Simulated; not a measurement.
# GaAs (triplet): PBE, r2SCAN, PBE0, B3LYP, wB97M-V, B2PLYP over vertical spin and charge gaps, cc-pVDZ

How well do these functionals follow the top wave-function level for GaAs (triplet) over vertical spin and charge gaps?

Computed with an electronic-structure code, Gaussian basis. Level: cc-pVDZ, all electrons in the functionals, frozen cores in the correlation of double hybrids and RPA.

The runs, in order: PBE, r2SCAN, PBE0, B3LYP, wB97M-V, B2PLYP, at charge 0, triplet; charge 0, singlet; charge 0, quintet; charge 1, doublet; charge 1, quartet.

8 further runs of the same task are left out: 2 for a known fault of the program, 6 set aside as unsound or not needed. Runs told in other sessions of the task aren't counted.

### Step 1. The system

The geometry is a PBE0/def2-TZVP stationary point (not a proven minimum). No spin-orbit coupling is included. The filled d shell of Ga, As may be among the frozen orbitals whatever the setting's name suggests.

2 atoms, charge 0, spin multiplicity 3.

Atoms are counted from 1 here; the program's logs count them from 0.

Bond lengths: Ga1–As2 2.327 Å.

No dispersion term is added; wB97M-V holds VV10 nonlocal correlation. B3LYP takes the VWN-RPA correlation.

The geometry shown and the zero of energy belong to the point charge 0, triplet. The yardstick, FCI, and other wave-function levels (R restricted, U unrestricted, valence and pair active spaces) come from earlier runs.

### Step 2. PBE, charge 0, triplet

The input, in.yaml:

```yaml
crystal:
  periodic: [false, false, false]
  atoms:
    - {symbol: Ga, position_ang: [0.000000, 0.000000, 0.000000]}
    - {symbol: As, position_ang: [0.000000, 0.000000, 2.327300]}
basis:
  gaussian: {orbitals: cc-pVDZ}
magnetization: {spin_polarized: true, initial_magnetization: 2}
hamiltonian: {xc: {name: PBE}}
output: {orbitals: {seedname: orbitals}}
```

Launch:

```
$ dft run in.yaml --threads 1 --pin off --events-out ev --progress --plain --max-ram 4096MiB --backend cpu
```

The log of the run, cut to the lines that bear on the results:

```text
Functional definition: PBE
  name "PBE"
  cite "Perdew, Burke & Ernzerhof, Phys. Rev. Lett. 77, 3865 (1996) doi:10.1103/PhysRevLett.77.3865"
  parent pbe
[...]
650 factors; integrals over basis functions are off by at most 6.4e-4 eV
[...]
mean field -113199.42709407 eV, -4160.0022163795 hartree, gradient 6.2e-6 eV, S^2 2.005411; 9 other end points of the search recorded, 0 dependent functions left out
reference -113199.42712033 eV, -4160.0022173446 hartree; 33, 31 occupied and 21, 23 virtual orbitals, 650 factors
Total energy: -113199.42712033 eV, -4160.0022173446 hartree
```

Run time: 6 s. Hardware: 1 thread of AMD EPYC 7R13, shared host.

From the report: ⟨S²⟩ of the determinant 2.005 (pure triplet: 2.00).

### Step 3. PBE, charge 0, singlet

in.yaml, as its differences from that of step 2:

```diff
@@ -7,3 +7,3 @@
   gaussian: {orbitals: cc-pVDZ}
-magnetization: {spin_polarized: true, initial_magnetization: 2}
+magnetization: {spin_polarized: true, initial_magnetization: 0}
 hamiltonian: {xc: {name: PBE}}
```

The command is unchanged.

The log of the run, cut to the lines that bear on the results:

```text
Functional definition: PBE
  name "PBE"
  cite "Perdew, Burke & Ernzerhof, Phys. Rev. Lett. 77, 3865 (1996) doi:10.1103/PhysRevLett.77.3865"
  parent pbe
[...]
650 factors; integrals over basis functions are off by at most 6.4e-4 eV
[...]
mean field -113199.23302552 eV, -4159.9950844920 hartree, gradient 1.9e-6 eV, S^2 1.009090; 17 other end points of the search recorded, 0 dependent functions left out
reference -113199.23305125 eV, -4159.9950854375 hartree; 32, 32 occupied and 22, 22 virtual orbitals, 650 factors
Total energy: -113199.23305125 eV, -4159.9950854375 hartree
```

Wall time 16 s (1 thread of AMD EPYC 7R13, shared host).

From the report: ⟨S²⟩ of the determinant 1.009 (pure singlet: 0.00). The determinant of PBE (⟨S²⟩ 1.01) is far from a pure spin state, so its energy mixes those of several spin states; that is harmless only where they are near-degenerate.

From charge 0, triplet: +18.7 kJ/mol.

### Step 4. PBE, charge 0, quintet

in.yaml, as its differences from that of step 3:

```diff
@@ -7,3 +7,3 @@
   gaussian: {orbitals: cc-pVDZ}
-magnetization: {spin_polarized: true, initial_magnetization: 0}
+magnetization: {spin_polarized: true, initial_magnetization: 4}
 hamiltonian: {xc: {name: PBE}}
```

The command is unchanged.

The log of the run, cut to the lines that bear on the results:

```text
Functional definition: PBE
  name "PBE"
  cite "Perdew, Burke & Ernzerhof, Phys. Rev. Lett. 77, 3865 (1996) doi:10.1103/PhysRevLett.77.3865"
  parent pbe
[...]
650 factors; integrals over basis functions are off by at most 6.4e-4 eV
[...]
mean field -113197.23458527 eV, -4159.9216431674 hartree, gradient 1.1e-5 eV, S^2 6.002854; 1 other end points of the search recorded, 0 dependent functions left out
reference -113197.23461405 eV, -4159.9216442250 hartree; 34, 30 occupied and 20, 24 virtual orbitals, 650 factors
Total energy: -113197.23461405 eV, -4159.9216442250 hartree
```

Wall time 2 s (1 thread of AMD EPYC 7R13, shared host).

From the report: ⟨S²⟩ of the determinant 6.003 (pure quintet: 6.00).

From charge 0, triplet: +211.5 kJ/mol.

### Step 5. PBE, charge 1, doublet

in.yaml, as its differences from that of step 4:

```diff
@@ -7,3 +7,4 @@
   gaussian: {orbitals: cc-pVDZ}
-magnetization: {spin_polarized: true, initial_magnetization: 4}
+total_charge: 1
+magnetization: {spin_polarized: true, initial_magnetization: 1}
 hamiltonian: {xc: {name: PBE}}
```

Launched as before.

The log of the run, cut to the lines that bear on the results:

```text
Functional definition: PBE
  name "PBE"
  cite "Perdew, Burke & Ernzerhof, Phys. Rev. Lett. 77, 3865 (1996) doi:10.1103/PhysRevLett.77.3865"
  parent pbe
[...]
650 factors; integrals over basis functions are off by at most 6.4e-4 eV
[...]
mean field -113191.47599621 eV, -4159.7100189225 hartree, gradient 1.0e-5 eV, S^2 1.757175; 11 other end points of the search recorded, 0 dependent functions left out
reference -113191.47602695 eV, -4159.7100200522 hartree; 32, 31 occupied and 22, 23 virtual orbitals, 650 factors
Total energy: -113191.47602695 eV, -4159.7100200522 hartree
```

It took 9.5 s on 1 thread of AMD EPYC 7R13, shared host.

From the report: ⟨S²⟩ of the determinant 1.757 (pure doublet: 0.75). The determinant of PBE (⟨S²⟩ 1.76) is far from a pure spin state, so its energy mixes those of several spin states; that is harmless only where they are near-degenerate.

From charge 0, triplet: +767.2 kJ/mol.

### Step 6. PBE, charge 1, quartet

in.yaml, as its differences from that of step 5:

```diff
@@ -8,3 +8,3 @@
 total_charge: 1
-magnetization: {spin_polarized: true, initial_magnetization: 1}
+magnetization: {spin_polarized: true, initial_magnetization: 3}
 hamiltonian: {xc: {name: PBE}}
```

Launched as before.

The log of the run, cut to the lines that bear on the results:

```text
Functional definition: PBE
  name "PBE"
  cite "Perdew, Burke & Ernzerhof, Phys. Rev. Lett. 77, 3865 (1996) doi:10.1103/PhysRevLett.77.3865"
  parent pbe
[...]
650 factors; integrals over basis functions are off by at most 6.4e-4 eV
[...]
mean field -113191.87203879 eV, -4159.7245732192 hartree, gradient 4.7e-5 eV, S^2 3.752634; 0 other end points of the search recorded, 0 dependent functions left out
reference -113191.87207197 eV, -4159.7245744382 hartree; 33, 30 occupied and 21, 24 virtual orbitals, 650 factors
Total energy: -113191.87207197 eV, -4159.7245744382 hartree
```

It took 1.6 s on 1 thread of AMD EPYC 7R13, shared host.

From the report: ⟨S²⟩ of the determinant 3.753 (pure quartet: 3.75).

From charge 0, triplet: +729.0 kJ/mol.

### Step 7. r2SCAN, charge 0, triplet

The input, in.yaml:

```yaml
crystal:
  periodic: [false, false, false]
  atoms:
    - {symbol: Ga, position_ang: [0.000000, 0.000000, 0.000000]}
    - {symbol: As, position_ang: [0.000000, 0.000000, 2.327300]}
basis:
  gaussian: {orbitals: cc-pVDZ}
magnetization: {spin_polarized: true, initial_magnetization: 2}
hamiltonian: {xc: {name: r2SCAN}}
```

Launched as before.

The log of the run, cut to the lines that bear on the results:

```text
Functional definition: r2SCAN
  name "r2SCAN"
  cite "Furness, Kaplan, Ning, Perdew & Sun, J. Phys. Chem. Lett. 11, 8208 (2020) doi:10.1021/acs.jpclett.0c02405"
  cite "Furness, Kaplan, Ning, Perdew & Sun, J. Phys. Chem. Lett. 11, 9248 (2020) doi:10.1021/acs.jpclett.0c03077"
  parent r2scan
[...]
650 factors; integrals over basis functions are off by at most 6.4e-4 eV
[...]
mean field -113215.71852679 eV, -4160.6009154894 hartree, gradient 2.2e-6 eV, S^2 2.018158; 8 other end points of the search recorded, 0 dependent functions left out
reference -113215.71853732 eV, -4160.6009158764 hartree; 33, 31 occupied and 21, 23 virtual orbitals, 650 factors
Total energy: -113215.71853732 eV, -4160.6009158764 hartree
```

Wall time 12 s (1 thread of AMD EPYC 7R13, shared host).

From the report: ⟨S²⟩ of the determinant 2.018 (pure triplet: 2.00).

### Step 8. r2SCAN, charge 0, singlet

in.yaml, as its differences from that of step 7:

```diff
@@ -7,3 +7,3 @@
   gaussian: {orbitals: cc-pVDZ}
-magnetization: {spin_polarized: true, initial_magnetization: 2}
+magnetization: {spin_polarized: true, initial_magnetization: 0}
 hamiltonian: {xc: {name: r2SCAN}}
```

The command is unchanged.

The log of the run, cut to the lines that bear on the results:

```text
Functional definition: r2SCAN
  name "r2SCAN"
  cite "Furness, Kaplan, Ning, Perdew & Sun, J. Phys. Chem. Lett. 11, 8208 (2020) doi:10.1021/acs.jpclett.0c02405"
  cite "Furness, Kaplan, Ning, Perdew & Sun, J. Phys. Chem. Lett. 11, 9248 (2020) doi:10.1021/acs.jpclett.0c03077"
  parent r2scan
[...]
650 factors; integrals over basis functions are off by at most 6.4e-4 eV
[...]
mean field -113215.54706658 eV, -4160.5946144428 hartree, gradient 2.7e-6 eV, S^2 1.018852; 19 other end points of the search recorded, 0 dependent functions left out
reference -113215.54707702 eV, -4160.5946148265 hartree; 32, 32 occupied and 22, 22 virtual orbitals, 650 factors
Total energy: -113215.54707702 eV, -4160.5946148265 hartree
```

It took 37 s on 1 thread of AMD EPYC 7R13, shared host.

From the report: ⟨S²⟩ of the determinant 1.019 (pure singlet: 0.00). The determinant of r2SCAN (⟨S²⟩ 1.02) is far from a pure spin state, so its energy mixes those of several spin states; that is harmless only where they are near-degenerate.

From charge 0, triplet: +16.5 kJ/mol.

### Step 9. r2SCAN, charge 0, quintet

in.yaml, as its differences from that of step 8:

```diff
@@ -7,3 +7,3 @@
   gaussian: {orbitals: cc-pVDZ}
-magnetization: {spin_polarized: true, initial_magnetization: 0}
+magnetization: {spin_polarized: true, initial_magnetization: 4}
 hamiltonian: {xc: {name: r2SCAN}}
```

Launched as before.

The log of the run, cut to the lines that bear on the results:

```text
Functional definition: r2SCAN
  name "r2SCAN"
  cite "Furness, Kaplan, Ning, Perdew & Sun, J. Phys. Chem. Lett. 11, 8208 (2020) doi:10.1021/acs.jpclett.0c02405"
  cite "Furness, Kaplan, Ning, Perdew & Sun, J. Phys. Chem. Lett. 11, 9248 (2020) doi:10.1021/acs.jpclett.0c03077"
  parent r2scan
[...]
650 factors; integrals over basis functions are off by at most 6.4e-4 eV
[...]
mean field -113213.66877651 eV, -4160.5255885559 hartree, gradient 3.7e-5 eV, S^2 6.007993; 1 other end points of the search recorded, 0 dependent functions left out
reference -113213.66878737 eV, -4160.5255889550 hartree; 34, 30 occupied and 20, 24 virtual orbitals, 650 factors
Total energy: -113213.66878737 eV, -4160.5255889550 hartree
```

It took 4.9 s on 1 thread of AMD EPYC 7R13, shared host.

From the report: ⟨S²⟩ of the determinant 6.008 (pure quintet: 6.00).

From charge 0, triplet: +197.8 kJ/mol.

### Step 10. r2SCAN, charge 1, doublet

in.yaml, as its differences from that of step 9:

```diff
@@ -7,3 +7,5 @@
   gaussian: {orbitals: cc-pVDZ}
-magnetization: {spin_polarized: true, initial_magnetization: 4}
+total_charge: 1
+magnetization: {spin_polarized: true, initial_magnetization: 1}
 hamiltonian: {xc: {name: r2SCAN}}
+output: {forces: true}
```

Same command.

The log of the run, cut to the lines that bear on the results:

```text
Functional definition: r2SCAN
  name "r2SCAN"
  cite "Furness, Kaplan, Ning, Perdew & Sun, J. Phys. Chem. Lett. 11, 8208 (2020) doi:10.1021/acs.jpclett.0c02405"
  cite "Furness, Kaplan, Ning, Perdew & Sun, J. Phys. Chem. Lett. 11, 9248 (2020) doi:10.1021/acs.jpclett.0c03077"
  parent r2scan
[...]
650 factors; integrals over basis functions are off by at most 6.4e-4 eV
[...]
mean field -113207.78090614 eV, -4160.3092133107 hartree, gradient 7.8e-6 eV, S^2 1.769938; 8 other end points of the search recorded, 0 dependent functions left out
[...]
reference -113207.78091794 eV, -4160.3092137444 hartree; 32, 31 occupied and 22, 23 virtual orbitals, 650 factors
Total energy: -113207.78091794 eV, -4160.3092137444 hartree
Atom 0 at     0.000000     0.000000     0.000000 Å, force    -0.000000    -0.000000    -1.666801 eV/Å
Atom 1 at     0.000000     0.000000     2.327300 Å, force     0.000000    -0.000000     1.666801 eV/Å
Dipole moment:     0.000000     0.000000    -0.363403 e Å
```

Run time: 16 s. Hardware: 1 thread of AMD EPYC 7R13, shared host.

From the report: ⟨S²⟩ of the determinant 1.770 (pure doublet: 0.75). The determinant of r2SCAN (⟨S²⟩ 1.77) is far from a pure spin state, so its energy mixes those of several spin states; that is harmless only where they are near-degenerate.

From charge 0, triplet: +765.9 kJ/mol.

### Step 11. r2SCAN, charge 1, quartet

in.yaml, as its differences from that of step 10:

```diff
@@ -8,3 +8,3 @@
 total_charge: 1
-magnetization: {spin_polarized: true, initial_magnetization: 1}
+magnetization: {spin_polarized: true, initial_magnetization: 3}
 hamiltonian: {xc: {name: r2SCAN}}
```

The command is unchanged.

The log of the run, cut to the lines that bear on the results:

```text
Functional definition: r2SCAN
  name "r2SCAN"
  cite "Furness, Kaplan, Ning, Perdew & Sun, J. Phys. Chem. Lett. 11, 8208 (2020) doi:10.1021/acs.jpclett.0c02405"
  cite "Furness, Kaplan, Ning, Perdew & Sun, J. Phys. Chem. Lett. 11, 9248 (2020) doi:10.1021/acs.jpclett.0c03077"
  parent r2scan
[...]
650 factors; integrals over basis functions are off by at most 6.4e-4 eV
[...]
mean field -113208.11326123 eV, -4160.3214271352 hartree, gradient 5.3e-5 eV, S^2 3.758607; 0 other end points of the search recorded, 0 dependent functions left out
[...]
reference -113208.11327306 eV, -4160.3214275698 hartree; 33, 30 occupied and 21, 24 virtual orbitals, 650 factors
Total energy: -113208.11327306 eV, -4160.3214275698 hartree
Atom 0 at     0.000000     0.000000     0.000000 Å, force    -0.000000     0.000000    -1.914827 eV/Å
Atom 1 at     0.000000     0.000000     2.327300 Å, force    -0.000000     0.000000     1.914827 eV/Å
Dipole moment:     0.000000     0.000000    -0.369446 e Å
```

Run time: 4 s. Hardware: 1 thread of AMD EPYC 7R13, shared host.

From the report: ⟨S²⟩ of the determinant 3.759 (pure quartet: 3.75).

From charge 0, triplet: +733.8 kJ/mol.

### Step 12. PBE0, charge 0, triplet

The input, in.yaml:

```yaml
crystal:
  periodic: [false, false, false]
  atoms:
    - {symbol: Ga, position_ang: [0.000000, 0.000000, 0.000000]}
    - {symbol: As, position_ang: [0.000000, 0.000000, 2.327300]}
basis:
  gaussian: {orbitals: cc-pVDZ}
magnetization: {spin_polarized: true, initial_magnetization: 2}
hamiltonian: {xc: {name: PBE0}}
output: {orbitals: {seedname: orbitals}}
```

The command is unchanged.

The log of the run, cut to the lines that bear on the results:

```text
Functional definition: PBE0
  name "PBE0"
  cite "Adamo & Barone, J. Chem. Phys. 110, 6158 (1999) doi:10.1063/1.478522"
  cite "Perdew, Burke & Ernzerhof, Phys. Rev. Lett. 77, 3865 (1996) doi:10.1103/PhysRevLett.77.3865"
  parent pbe
[...]
650 factors; integrals over basis functions are off by at most 6.4e-4 eV
[...]
mean field -113202.13907285 eV, -4160.1018797615 hartree, gradient 9.5e-6 eV, S^2 2.011265; 5 other end points of the search recorded, 0 dependent functions left out
reference -113202.13909248 eV, -4160.1018804828 hartree; 33, 31 occupied and 21, 23 virtual orbitals, 650 factors
Total energy: -113202.13909248 eV, -4160.1018804828 hartree
```

Run time: 6.5 s. Hardware: 1 thread of AMD EPYC 7R13, shared host.

From the report: ⟨S²⟩ of the determinant 2.011 (pure triplet: 2.00).

### Step 13. PBE0, charge 0, singlet

in.yaml, as its differences from that of step 12:

```diff
@@ -7,3 +7,3 @@
   gaussian: {orbitals: cc-pVDZ}
-magnetization: {spin_polarized: true, initial_magnetization: 2}
+magnetization: {spin_polarized: true, initial_magnetization: 0}
 hamiltonian: {xc: {name: PBE0}}
```

Launched as before.

The log of the run, cut to the lines that bear on the results:

```text
Functional definition: PBE0
  name "PBE0"
  cite "Adamo & Barone, J. Chem. Phys. 110, 6158 (1999) doi:10.1063/1.478522"
  cite "Perdew, Burke & Ernzerhof, Phys. Rev. Lett. 77, 3865 (1996) doi:10.1103/PhysRevLett.77.3865"
  parent pbe
[...]
650 factors; integrals over basis functions are off by at most 6.4e-4 eV
[...]
mean field -113201.94741584 eV, -4160.0948364962 hartree, gradient 3.0e-6 eV, S^2 1.015813; 16 other end points of the search recorded, 0 dependent functions left out
reference -113201.94743507 eV, -4160.0948372030 hartree; 32, 32 occupied and 22, 22 virtual orbitals, 650 factors
Total energy: -113201.94743507 eV, -4160.0948372030 hartree
```

Wall time 19 s (1 thread of AMD EPYC 7R13, shared host).

From the report: ⟨S²⟩ of the determinant 1.016 (pure singlet: 0.00). The determinant of PBE0 (⟨S²⟩ 1.02) is far from a pure spin state, so its energy mixes those of several spin states; that is harmless only where they are near-degenerate.

From charge 0, triplet: +18.5 kJ/mol.

### Step 14. PBE0, charge 0, quintet

in.yaml, as its differences from that of step 13:

```diff
@@ -7,3 +7,3 @@
   gaussian: {orbitals: cc-pVDZ}
-magnetization: {spin_polarized: true, initial_magnetization: 0}
+magnetization: {spin_polarized: true, initial_magnetization: 4}
 hamiltonian: {xc: {name: PBE0}}
```

Launched as before.

The log of the run, cut to the lines that bear on the results:

```text
Functional definition: PBE0
  name "PBE0"
  cite "Adamo & Barone, J. Chem. Phys. 110, 6158 (1999) doi:10.1063/1.478522"
  cite "Perdew, Burke & Ernzerhof, Phys. Rev. Lett. 77, 3865 (1996) doi:10.1103/PhysRevLett.77.3865"
  parent pbe
[...]
650 factors; integrals over basis functions are off by at most 6.4e-4 eV
[...]
mean field -113200.12338867 eV, -4160.0278047342 hartree, gradient 2.9e-5 eV, S^2 6.005657; 1 other end points of the search recorded, 0 dependent functions left out
reference -113200.12341021 eV, -4160.0278055257 hartree; 34, 30 occupied and 20, 24 virtual orbitals, 650 factors
Total energy: -113200.12341021 eV, -4160.0278055257 hartree
```

Run time: 2.8 s. Hardware: 1 thread of AMD EPYC 7R13, shared host.

From the report: ⟨S²⟩ of the determinant 6.006 (pure quintet: 6.00).

From charge 0, triplet: +194.5 kJ/mol.

The fields below are evaluated on a grid from the run's orbitals.

Frontier orbitals at PBE0/cc-pVDZ (alpha spin), with the share of their density that lies nearest to each atom:

| orbital | energy (eV) | lies on |
| --- | --- | --- |
| HOMO | -3.47 | Ga1 86 %; As2 14 % |
| LUMO | -1.76 | Ga1 87 %; As2 13 % |

ELF in a plane through or near 2 of the atoms.

Ten even steps from '0' (0.00) to '9' (0.94):
```
0001346777631000000000000000
0013568998741000000111000000
0025789999862000013333210000
0136899999973101245665431000
0136899999874111357776542000
0136899876664223567888763100
0136887543344445555788875200
0136764212223555321368875310
0025543247632564256337886310
0024442273552563474636886310
0024442372552563463636886310
0025543257632564267337886310
0136664223223555322368875310
0136887543344445555688875200
0136899876664223567888763100
0136899999874111357776542000
0136899999863101245665431000
0025789999862000013333210000
0013568998741000000111000000
0001346787631000000000000000
```
The map spans 7.5 Å across and 5.2 Å up, centred on the molecule. Atoms in the plane (x, y in Å): Ga1 (-1.2, 0.0), As2 (1.2, 0.0).

log10 of the density (e/Å³) in the same plane.

Ten even steps from '0' (-4.0) to '9' (2.1):
```
1112222333332222222221110000
1122233333333322222222221100
1222333344433333333333222110
1223334444444434444443332210
1223334444444444444444333211
2233444555554444555554433221
2233445555555555556555443321
2233445566665555666665544322
2234455678876566788765544322
2234455689986666799866554322
2234455789986666899866554322
2234455678876566788765544322
2233445567665555666665544322
2233445555555555556555443321
2233444555554444555554433221
1223334444444444444444333211
1223334444444434444443332210
1222333344433333333333222110
1122233333333322222222221100
1112222333332222222221110000
```
The map spans 7.5 Å across and 5.2 Å up, centred on the molecule. Atoms in the plane (x, y in Å): Ga1 (-1.2, 0.0), As2 (1.2, 0.0).

On the surface of density 0.002 e/bohr³ the electrostatic potential runs from -0.80 to 1.74 V.

The spin density lies nearest to As2 58 %; Ga1 42 %.

### Step 15. PBE0, charge 1, doublet

The input, in.yaml:

```yaml
crystal:
  periodic: [false, false, false]
  atoms:
    - {symbol: Ga, position_ang: [0.000000, 0.000000, 0.000000]}
    - {symbol: As, position_ang: [0.000000, 0.000000, 2.327300]}
basis:
  gaussian: {orbitals: cc-pVDZ}
total_charge: 1
magnetization: {spin_polarized: true, initial_magnetization: 1}
hamiltonian: {xc: {name: PBE0}}
output: {forces: true, orbitals: {seedname: orbitals}}
```

The command is unchanged.

The log of the run, cut to the lines that bear on the results:

```text
Functional definition: PBE0
  name "PBE0"
  cite "Adamo & Barone, J. Chem. Phys. 110, 6158 (1999) doi:10.1063/1.478522"
  cite "Perdew, Burke & Ernzerhof, Phys. Rev. Lett. 77, 3865 (1996) doi:10.1103/PhysRevLett.77.3865"
  parent pbe
[...]
650 factors; integrals over basis functions are off by at most 6.4e-4 eV
[...]
mean field -113194.28167720 eV, -4159.8131257973 hartree, gradient 1.8e-5 eV, S^2 1.764605; 6 other end points of the search recorded, 0 dependent functions left out
[...]
reference -113194.28170018 eV, -4159.8131266417 hartree; 32, 31 occupied and 22, 23 virtual orbitals, 650 factors
Total energy: -113194.28170018 eV, -4159.8131266417 hartree
Atom 0 at     0.000000     0.000000     0.000000 Å, force     0.000000     0.000000    -1.803093 eV/Å
Atom 1 at     0.000000     0.000000     2.327300 Å, force     0.000000    -0.000000     1.803093 eV/Å
Dipole moment:     0.000000     0.000000    -0.386420 e Å
```

Wall time 9.5 s (1 thread of AMD EPYC 7R13, shared host).

From the report: ⟨S²⟩ of the determinant 1.765 (pure doublet: 0.75). The determinant of PBE0 (⟨S²⟩ 1.76) is far from a pure spin state, so its energy mixes those of several spin states; that is harmless only where they are near-degenerate.

From charge 0, triplet: +758.1 kJ/mol.

(Continued in part 2 of 3.)
